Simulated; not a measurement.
## InAs under changes of volume

One of the cells (28.529 Å³/atom); the others are scaled copies at fixed shape and fractional positions:

```
CELL_PARAMETERS angstrom
4.31140 0.00000 0.00000
-2.15570 3.73378 0.00000
0.00000 0.00000 7.08879
ATOMIC_POSITIONS crystal
In 0.33333 0.66667 0.00059
In 0.66667 0.33333 0.50059
As 0.33333 0.66667 0.37491
As 0.66667 0.33333 0.87491
```

Measurements of this composition are mostly on another form, of space group No. 216.

| Item | Value |
| --- | --- |
| Program | unnamed code |
| Functional | PBEsol |
| Dispersion | D4 |
| Potentials or basis | built-in PAW |
| Cutoff | 420 eV (not typed: the program's choice for these potentials) |
| k mesh | 7 × 7 × 4 |
| Occupations | fermi-dirac, width 0.05 eV |
| Spin | no spin polarisation |

```csv
volume (Å³/atom),energy over the lowest point (meV/atom),pressure (GPa),largest force (eV/Å)
26.817,4.48,1.9,0.017
27.387,0.00,0.6,0.012
27.958,0.08,-0.6,0.007
28.529,4.22,-1.7,0.002
29.099,11.96,-2.6,0.003
29.670,22.91,-3.5,0.007
30.240,?,?,?
```

Q: What does the run at 30.240 Å³/atom give?

A: Energy over the lowest point 36.69 meV/atom; pressure -4.2 GPa; largest force 0.011 eV/Å.

Worked out: A Birch-Murnaghan fit of order 3 (a polynomial in V^(-2/3)) to the other rows has its minimum at 27.66 Å³/atom with B0 = V·E''(V) = 59 GPa and B' = 4.7 at fixed shape and positions, which overstates the stiffness. It gives 36.69 meV/atom at 30.240 Å³/atom, against the run's 36.69, and -dE/dV = -4.2 GPa, against -4.2.

Energies are extrapolated to zero smearing.

Cost: 7 timed runs behind this (PBEsol+D4 single point; inputs of 4 atoms) took 2.2 to 3.4 s of wall time each (median 2.8 s), on 2 threads of Intel Xeon Platinum 8581C (Emerald Rapids). Launch command: `dft run input.yaml --threads 2 --pin off --max-ram 5120MiB --backend cpu --events-out ev --progress --plain --runs-dir out`. The hosts were shared with other jobs. The program was a development build.
